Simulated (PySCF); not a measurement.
# From one method to the next for RaP (quartet), part 2 of 3

PySCF 2.14.0; each run moves one setting of the base script, with the edits that it forces. Earlier steps stand in the parts before.

## Step 3: Population analysis

Run 1 changes step after the SCF: nevpt2 → analyze.

Input file input.py:

```python
from pyscf import gto, scf

mol = gto.M(
    atom='Ra 0 0 0; P 0 0 3.375',
    basis='crenbl',
    ecp={'Ra': 'crenbl', 'P': 'crenbl'},
    charge=0,
    spin=3,
    verbose=4,
)
mf = scf.ROHF(mol)
mf.kernel()
mf.mulliken_pop()
mf.dip_moment()
print('orbital energies (hartree):', mf.mo_energy[..., max(0, mol.nelec[1]-3):mol.nelec[0]+3].round(4))
```

Launch:

```console
python input.py
```

Log:

```text
PySCF version 2.14.0

[INPUT] verbose = 4
[INPUT] num. atoms = 2
[INPUT] num. electrons = 15
[INPUT] charge = 0
[INPUT] spin (= nelec alpha-beta = 2S) = 3
[INPUT] symmetry False subgroup None
[INPUT] Mole.unit = angstrom
[INPUT] Symbol           X                Y                Z      unit          X                Y                Z       unit  Magmom
[INPUT]  1 Ra     0.000000000000   0.000000000000   0.000000000000 AA    0.000000000000   0.000000000000   0.000000000000 Bohr   0.0
[INPUT]  2 P      0.000000000000   0.000000000000   3.375000000000 AA    0.000000000000   0.000000000000   6.377825670407 Bohr   0.0

nuclear repulsion = 7.839662384
number of shells = 22
number of NR pGTOs = 56
number of NR cGTOs = 56
basis = crenbl
ecp = {'Ra': 'crenbl', 'P': 'crenbl'}

******** <class 'pyscf.scf.rohf.ROHF'> ********
method = ROHF
initial guess = minao
damping factor = 0
level_shift factor = 0
DIIS = <class 'pyscf.scf.diis.CDIIS'>
diis_start_cycle = 1
diis_space = 8
diis_damp = 0
SCF conv_tol = 1e-09
SCF conv_tol_grad = None
SCF max_cycles = 50
direct_scf = True
direct_scf_tol = 1e-13
num. doubly occ = 6  num. singly occ = 3
Set gradient conv threshold to 3.16228e-05
init E= -8.04201917264399
  HOMO = -0.208151009515043  LUMO = -0.0535597518996372  gap/eV = 4.20664
cycle= 1 E= -30.0311396956826  delta_E=  -22  |g|= 0.718  |ddm|=   21
  HOMO = -0.0986165071998726  LUMO = 0.0158730690525017  gap/eV = 3.11542
cycle= 2 E= -30.0743375927189  delta_E= -0.0432  |g|= 0.0734  |ddm|= 9.43
  HOMO = -0.0795675280030257  LUMO = 0.00856884445345842  gap/eV = 2.39831
cycle= 3 E= -30.0776902804391  delta_E= -0.00335  |g|= 0.0372  |ddm|= 0.87
  HOMO = -0.096300683949847  LUMO = 0.011365450949213  gap/eV = 2.92974
cycle= 4 E= -30.0802214743859  delta_E= -0.00253  |g|= 0.0155  |ddm|= 0.998
  HOMO = -0.0957891107252224  LUMO = 0.0104439521884974  gap/eV = 2.89075
cycle= 5 E= -30.080922909663  delta_E= -0.000701  |g|= 0.00855  |ddm|= 0.286
  HOMO = -0.0945800655442657  LUMO = 0.00998509898973801  gap/eV = 2.84536
cycle= 6 E= -30.0814258062016  delta_E= -0.000503  |g|= 0.00335  |ddm|= 0.387
  HOMO = -0.0944895311663301  LUMO = 0.00990526853424527  gap/eV = 2.84073
cycle= 7 E= -30.0814878899521  delta_E= -6.21e-05  |g|= 0.00201  |ddm|= 0.113
  HOMO = -0.0946959313057279  LUMO = 0.00993142589067293  gap/eV = 2.84706
cycle= 8 E= -30.0815067925342  delta_E= -1.89e-05  |g|= 0.000576  |ddm|= 0.0409
  HOMO = -0.0946844507242076  LUMO = 0.00987536109218332  gap/eV = 2.84522
cycle= 9 E= -30.0815082454681  delta_E= -1.45e-06  |g|= 0.000144  |ddm|= 0.0185
  HOMO = -0.0946897932292338  LUMO = 0.00988358397201965  gap/eV = 2.84559
cycle= 10 E= -30.0815083087984  delta_E= -6.33e-08  |g|= 5.22e-05  |ddm|= 0.00218
  HOMO = -0.0946874043611008  LUMO = 0.00988139444832839  gap/eV = 2.84546
cycle= 11 E= -30.0815083206099  delta_E= -1.18e-08  |g|= 1.99e-05  |ddm|= 0.0012
  HOMO = -0.0946870604589593  LUMO = 0.00988276950305995  gap/eV = 2.84549
cycle= 12 E= -30.0815083224436  delta_E= -1.83e-09  |g|= 6.59e-06  |ddm|= 0.000409
  HOMO = -0.094686762702063  LUMO = 0.00988325203135476  gap/eV = 2.84550
cycle= 13 E= -30.0815083226692  delta_E= -2.26e-10  |g|= 1.92e-06  |ddm|= 0.000189
  HOMO = -0.0946864022946459  LUMO = 0.00988325065787227  gap/eV = 2.84549
Extra cycle  E= -30.0815083226851  delta_E= -1.59e-11  |g|= 1.05e-06  |ddm|= 4.55e-05
converged SCF energy = -30.0815083226851
 ** Mulliken pop  **
pop of  0 Ra 6s          -1.80406
pop of  0 Ra 7s           2.84919
pop of  0 Ra 8s           0.66081
pop of  0 Ra 9s           0.46822
pop of  0 Ra 10s          0.82107
pop of  0 Ra 6px         -0.22780
pop of  0 Ra 6py         -0.22780
pop of  0 Ra 6pz         -0.23584
pop of  0 Ra 7px          1.39099
pop of  0 Ra 7py          1.39099
pop of  0 Ra 7pz          1.43092
pop of  0 Ra 8px          0.82211
pop of  0 Ra 8py          0.82211
pop of  0 Ra 8pz          0.80243
pop of  0 Ra 9px          0.02645
pop of  0 Ra 9py          0.02645
pop of  0 Ra 9pz          0.15133
pop of  0 Ra 10px         0.00506
pop of  0 Ra 10py         0.00506
pop of  0 Ra 10pz         0.02720
pop of  0 Ra 6dxy         0.00000
pop of  0 Ra 6dyz        -0.00001
pop of  0 Ra 6dz^2       -0.00024
pop of  0 Ra 6dxz        -0.00001
pop of  0 Ra 6dx2-y2     -0.00000
pop of  0 Ra 7dxy        -0.00000
pop of  0 Ra 7dyz         0.00023
pop of  0 Ra 7dz^2        0.00551
pop of  0 Ra 7dxz         0.00023
pop of  0 Ra 7dx2-y2      0.00000
pop of  0 Ra 8dxy         0.00000
pop of  0 Ra 8dyz         0.00879
pop of  0 Ra 8dz^2        0.12095
pop of  0 Ra 8dxz         0.00879
pop of  0 Ra 8dx2-y2      0.00000
pop of  0 Ra 9dxy         0.00000
pop of  0 Ra 9dyz         0.02801
pop of  0 Ra 9dz^2        0.01030
pop of  0 Ra 9dxz         0.02801
pop of  0 Ra 9dx2-y2      0.00000
pop of  1 P 3s           -0.00004
pop of  1 P 4s           -0.19161
pop of  1 P 5s            1.15434
pop of  1 P 6s            1.02027
pop of  1 P 3px          -0.00039
pop of  1 P 3py          -0.00039
pop of  1 P 3pz          -0.00069
pop of  1 P 4px          -0.00402
pop of  1 P 4py          -0.00402
pop of  1 P 4pz          -0.00628
pop of  1 P 5px           0.38205
pop of  1 P 5py           0.38205
pop of  1 P 5pz           0.64148
pop of  1 P 6px           0.56855
pop of  1 P 6py           0.56855
pop of  1 P 6pz           1.07474
 ** Mulliken atomic charges  **
charge of    0Ra =      0.58458
charge of    1P =     -0.58458
Dipole moment(X, Y, Z, Debye): -0.00000,  0.00000, -6.99960
orbital energies (hartree): [-0.832  -0.6339 -0.2468 -0.0958 -0.0958 -0.0947  0.0099  0.0099  0.0219]
```

Wall time 0.71 s (1 thread, shared host).

Outcome: E(SCF) = -30.081508 Eh (no change), 13 cycles, μ = 7.00 D.

## Step 4: 0.5*hf+0.5*b88,lyp (ROKS)

Run 2 changes functional: none (Hartree–Fock) → 0.5*hf+0.5*b88,lyp; SCF type: ROHF → ROKS; step after the SCF: nevpt2 → analyze.

Input file input.py:

```python
from pyscf import gto, dft

mol = gto.M(
    atom='Ra 0 0 0; P 0 0 3.375',
    basis='crenbl',
    ecp={'Ra': 'crenbl', 'P': 'crenbl'},
    charge=0,
    spin=3,
    verbose=4,
)
mf = dft.ROKS(mol, xc='0.5*hf+0.5*b88,lyp')
mf.kernel()
mf.mulliken_pop()
mf.dip_moment()
print('orbital energies (hartree):', mf.mo_energy[..., max(0, mol.nelec[1]-3):mol.nelec[0]+3].round(4))
```

Launch:

```console
python input.py
```

Log:

```text
PySCF version 2.14.0

[INPUT] verbose = 4
[INPUT] num. atoms = 2
[INPUT] num. electrons = 15
[INPUT] charge = 0
[INPUT] spin (= nelec alpha-beta = 2S) = 3
[INPUT] symmetry False subgroup None
[INPUT] Mole.unit = angstrom
[INPUT] Symbol           X                Y                Z      unit          X                Y                Z       unit  Magmom
[INPUT]  1 Ra     0.000000000000   0.000000000000   0.000000000000 AA    0.000000000000   0.000000000000   0.000000000000 Bohr   0.0
[INPUT]  2 P      0.000000000000   0.000000000000   3.375000000000 AA    0.000000000000   0.000000000000   6.377825670407 Bohr   0.0

nuclear repulsion = 7.839662384
number of shells = 22
number of NR pGTOs = 56
number of NR cGTOs = 56
basis = crenbl
ecp = {'Ra': 'crenbl', 'P': 'crenbl'}

******** <class 'pyscf.dft.roks.ROKS'> ********
method = ROKS
initial guess = minao
damping factor = 0
level_shift factor = 0
DIIS = <class 'pyscf.scf.diis.CDIIS'>
diis_start_cycle = 1
diis_space = 8
diis_damp = 0
SCF conv_tol = 1e-09
SCF conv_tol_grad = None
SCF max_cycles = 50
direct_scf = True
direct_scf_tol = 1e-13
num. doubly occ = 6  num. singly occ = 3
XC library pyscf.dft.libxc version 7.0.0
    S. Lehtola, C. Steigemann, M. J.T. Oliveira, and M. A.L. Marques.,  SoftwareX 7, 1–5 (2018)
XC functionals = 0.5*hf+0.5*b88,lyp
    A. D. Becke.,  Phys. Rev. A 38, 3098 (1988)
    C. Lee, W. Yang, and R. G. Parr.,  Phys. Rev. B 37, 785 (1988)
    B. Miehlich, A. Savin, H. Stoll, and H. Preuss.,  Chem. Phys. Lett. 157, 200 (1989)
radial grids:
    Treutler-Ahlrichs [JCP 102, 346 (1995); DOI:10.1063/1.469408] (M4) radial grids

becke partition: Becke, JCP 88, 2547 (1988); DOI:10.1063/1.454033
pruning grids: <function nwchem_prune>
grids dens level: 3
symmetrized grids: False
atomic radii adjust function: <function treutler_atomic_radii_adjust>
small_rho_cutoff = 0
Set gradient conv threshold to 3.16228e-05
tot grids = 44160
init E= -8.63995225664867
  HOMO = -0.233962526069563  LUMO = -0.131219066687048  gap/eV = 2.79579
cycle= 1 E= -30.4167810141381  delta_E= -21.8  |g|= 0.335  |ddm|= 21.1
  HOMO = -0.0959874554410658  LUMO = -0.0178676731857997  gap/eV = 2.12575
cycle= 2 E= -30.442137556121  delta_E= -0.0254  |g|= 0.0994  |ddm|= 9.66
  HOMO = -0.112807868254107  LUMO = -0.0239247784780666  gap/eV = 2.41863
cycle= 3 E= -30.4454207838551  delta_E= -0.00328  |g|= 0.0294  |ddm|= 1.16
  HOMO = -0.112877299424262  LUMO = -0.0239408947677972  gap/eV = 2.42008
cycle= 4 E= -30.4457362935092  delta_E= -0.000316  |g|= 0.00461  |ddm|= 0.42
  HOMO = -0.112366120190874  LUMO = -0.0237591798221046  gap/eV = 2.41112
cycle= 5 E= -30.4457472719514  delta_E= -1.1e-05  |g|= 0.000666  |ddm|= 0.0659
  HOMO = -0.112398853572528  LUMO = -0.0237413761548335  gap/eV = 2.41249
cycle= 6 E= -30.4457485982812  delta_E= -1.33e-06  |g|= 0.000888  |ddm|= 0.0591
  HOMO = -0.112393997778336  LUMO = -0.0237947488385468  gap/eV = 2.41091
cycle= 7 E= -30.4457494046065  delta_E= -8.06e-07  |g|= 0.00025  |ddm|= 0.00428
  HOMO = -0.112351468815389  LUMO = -0.0238042459242661  gap/eV = 2.40949
cycle= 8 E= -30.4457496371761  delta_E= -2.33e-07  |g|= 9.06e-05  |ddm|= 0.0116
  HOMO = -0.112346069090639  LUMO = -0.0238172506845192  gap/eV = 2.40899
cycle= 9 E= -30.4457496612315  delta_E= -2.41e-08  |g|= 5.87e-06  |ddm|= 0.00391
  HOMO = -0.112344451562093  LUMO = -0.0238164859495767  gap/eV = 2.40897
cycle= 10 E= -30.4457496613704  delta_E= -1.39e-10  |g|= 1.74e-06  |ddm|= 0.000283
  HOMO = -0.112344497068913  LUMO = -0.0238163522867633  gap/eV = 2.40897
Extra cycle  E= -30.4457496613768  delta_E= -6.44e-12  |g|= 1.53e-06  |ddm|= 4.45e-05
converged SCF energy = -30.4457496613768
 ** Mulliken pop  **
pop of  0 Ra 6s          -1.87623
pop of  0 Ra 7s           2.96678
pop of  0 Ra 8s           0.55232
pop of  0 Ra 9s           0.61784
pop of  0 Ra 10s          0.87126
pop of  0 Ra 6px         -0.22924
pop of  0 Ra 6py         -0.22924
pop of  0 Ra 6pz         -0.23520
pop of  0 Ra 7px          1.39105
pop of  0 Ra 7py          1.39105
pop of  0 Ra 7pz          1.42027
pop of  0 Ra 8px          0.82018
pop of  0 Ra 8py          0.82018
pop of  0 Ra 8pz          0.80736
pop of  0 Ra 9px          0.03050
pop of  0 Ra 9py          0.03050
pop of  0 Ra 9pz          0.10149
pop of  0 Ra 10px         0.00443
pop of  0 Ra 10py         0.00443
pop of  0 Ra 10pz         0.01641
pop of  0 Ra 6dxy        -0.00000
pop of  0 Ra 6dyz        -0.00002
pop of  0 Ra 6dz^2       -0.00035
pop of  0 Ra 6dxz        -0.00002
pop of  0 Ra 6dx2-y2     -0.00000
pop of  0 Ra 7dxy         0.00000
pop of  0 Ra 7dyz         0.00048
pop of  0 Ra 7dz^2        0.00805
pop of  0 Ra 7dxz         0.00048
pop of  0 Ra 7dx2-y2      0.00000
pop of  0 Ra 8dxy         0.00000
pop of  0 Ra 8dyz         0.01251
pop of  0 Ra 8dz^2        0.13303
pop of  0 Ra 8dxz         0.01251
pop of  0 Ra 8dx2-y2      0.00000
pop of  0 Ra 9dxy         0.00000
pop of  0 Ra 9dyz         0.02968
pop of  0 Ra 9dz^2        0.01595
pop of  0 Ra 9dxz         0.02968
pop of  0 Ra 9dx2-y2      0.00000
pop of  1 P 3s           -0.00003
pop of  1 P 4s           -0.19941
pop of  1 P 5s            1.21578
pop of  1 P 6s            0.97304
pop of  1 P 3px          -0.00037
pop of  1 P 3py          -0.00037
pop of  1 P 3pz          -0.00061
pop of  1 P 4px          -0.00448
pop of  1 P 4py          -0.00448
pop of  1 P 4pz          -0.00671
pop of  1 P 5px           0.39564
pop of  1 P 5py           0.39564
pop of  1 P 5pz           0.62827
pop of  1 P 6px           0.54965
pop of  1 P 6py           0.54965
pop of  1 P 6pz           0.99068
 ** Mulliken atomic charges  **
charge of    0Ra =      0.48190
charge of    1P =     -0.48190
Dipole moment(X, Y, Z, Debye):  0.00000,  0.00000, -6.20922
orbital energies (hartree): [-0.7425 -0.5529 -0.2064 -0.1304 -0.1304 -0.1123 -0.0238 -0.0238 -0.0173]
```

Wall time 2.4 s (1 thread, shared host).

Outcome: E(SCF) = -30.445750 Eh, 10 cycles, μ = 6.21 D.

## Step 5: Gradient

Run 3 changes step after the SCF: nevpt2 → gradient.

Input file input.py:

```python
from pyscf import gto, scf

mol = gto.M(
    atom='Ra 0 0 0; P 0 0 3.375',
    basis='crenbl',
    ecp={'Ra': 'crenbl', 'P': 'crenbl'},
    charge=0,
    spin=3,
    verbose=4,
)
mf = scf.ROHF(mol)
mf.kernel()
mf.nuc_grad_method().kernel()
mf.dip_moment()
print('orbital energies (hartree):', mf.mo_energy[..., max(0, mol.nelec[1]-3):mol.nelec[0]+3].round(4))
```

Launch:

```console
python input.py
```

Log:

```text
PySCF version 2.14.0

[INPUT] verbose = 4
[INPUT] num. atoms = 2
[INPUT] num. electrons = 15
[INPUT] charge = 0
[INPUT] spin (= nelec alpha-beta = 2S) = 3
[INPUT] symmetry False subgroup None
[INPUT] Mole.unit = angstrom
[INPUT] Symbol           X                Y                Z      unit          X                Y                Z       unit  Magmom
[INPUT]  1 Ra     0.000000000000   0.000000000000   0.000000000000 AA    0.000000000000   0.000000000000   0.000000000000 Bohr   0.0
[INPUT]  2 P      0.000000000000   0.000000000000   3.375000000000 AA    0.000000000000   0.000000000000   6.377825670407 Bohr   0.0

nuclear repulsion = 7.839662384
number of shells = 22
number of NR pGTOs = 56
number of NR cGTOs = 56
basis = crenbl
ecp = {'Ra': 'crenbl', 'P': 'crenbl'}

******** <class 'pyscf.scf.rohf.ROHF'> ********
method = ROHF
initial guess = minao
damping factor = 0
level_shift factor = 0
DIIS = <class 'pyscf.scf.diis.CDIIS'>
diis_start_cycle = 1
diis_space = 8
diis_damp = 0
SCF conv_tol = 1e-09
SCF conv_tol_grad = None
SCF max_cycles = 50
direct_scf = True
direct_scf_tol = 1e-13
num. doubly occ = 6  num. singly occ = 3
Set gradient conv threshold to 3.16228e-05
init E= -8.04201917264399
  HOMO = -0.208151009515043  LUMO = -0.0535597518996372  gap/eV = 4.20664
cycle= 1 E= -30.0311396956826  delta_E=  -22  |g|= 0.718  |ddm|=   21
  HOMO = -0.0986165071998726  LUMO = 0.0158730690525017  gap/eV = 3.11542
cycle= 2 E= -30.0743375927189  delta_E= -0.0432  |g|= 0.0734  |ddm|= 9.43
  HOMO = -0.0795675280030257  LUMO = 0.00856884445345842  gap/eV = 2.39831
cycle= 3 E= -30.0776902804391  delta_E= -0.00335  |g|= 0.0372  |ddm|= 0.87
  HOMO = -0.096300683949847  LUMO = 0.011365450949213  gap/eV = 2.92974
cycle= 4 E= -30.0802214743859  delta_E= -0.00253  |g|= 0.0155  |ddm|= 0.998
  HOMO = -0.0957891107252224  LUMO = 0.0104439521884974  gap/eV = 2.89075
cycle= 5 E= -30.080922909663  delta_E= -0.000701  |g|= 0.00855  |ddm|= 0.286
  HOMO = -0.0945800655442657  LUMO = 0.00998509898973801  gap/eV = 2.84536
cycle= 6 E= -30.0814258062016  delta_E= -0.000503  |g|= 0.00335  |ddm|= 0.387
  HOMO = -0.0944895311663301  LUMO = 0.00990526853424527  gap/eV = 2.84073
cycle= 7 E= -30.0814878899521  delta_E= -6.21e-05  |g|= 0.00201  |ddm|= 0.113
  HOMO = -0.0946959313057279  LUMO = 0.00993142589067293  gap/eV = 2.84706
cycle= 8 E= -30.0815067925342  delta_E= -1.89e-05  |g|= 0.000576  |ddm|= 0.0409
  HOMO = -0.0946844507242076  LUMO = 0.00987536109218332  gap/eV = 2.84522
cycle= 9 E= -30.0815082454681  delta_E= -1.45e-06  |g|= 0.000144  |ddm|= 0.0185
  HOMO = -0.0946897932292338  LUMO = 0.00988358397201965  gap/eV = 2.84559
cycle= 10 E= -30.0815083087984  delta_E= -6.33e-08  |g|= 5.22e-05  |ddm|= 0.00218
  HOMO = -0.0946874043611008  LUMO = 0.00988139444832839  gap/eV = 2.84546
cycle= 11 E= -30.0815083206099  delta_E= -1.18e-08  |g|= 1.99e-05  |ddm|= 0.0012
  HOMO = -0.0946870604589593  LUMO = 0.00988276950305995  gap/eV = 2.84549
cycle= 12 E= -30.0815083224436  delta_E= -1.83e-09  |g|= 6.59e-06  |ddm|= 0.000409
  HOMO = -0.094686762702063  LUMO = 0.00988325203135476  gap/eV = 2.84550
cycle= 13 E= -30.0815083226692  delta_E= -2.26e-10  |g|= 1.92e-06  |ddm|= 0.000189
  HOMO = -0.0946864022946459  LUMO = 0.00988325065787227  gap/eV = 2.84549
Extra cycle  E= -30.0815083226851  delta_E= -1.59e-11  |g|= 1.05e-06  |ddm|= 4.55e-05
converged SCF energy = -30.0815083226851

******** <class 'pyscf.grad.rohf.Gradients'> for <class 'pyscf.scf.rohf.ROHF'> ********
unit = Eh/Bohr
--------------- ROHF gradients ---------------
         x                y                z
0 Ra    -0.0000000000    -0.0000000000    -0.0066538994
1 P     0.0000000000     0.0000000000     0.0066538994
----------------------------------------------
Dipole moment(X, Y, Z, Debye): -0.00000,  0.00000, -6.99960
orbital energies (hartree): [-0.832  -0.6339 -0.2468 -0.0958 -0.0958 -0.0947  0.0099  0.0099  0.0219]
```

Wall time 1.3 s (1 thread, shared host).

Result: E(SCF) = -30.081508 Eh (no change), 13 cycles, μ = 7.00 D, gradient on the second atom 0.0067 Eh/bohr.

(Continued in part 3 of 3.)
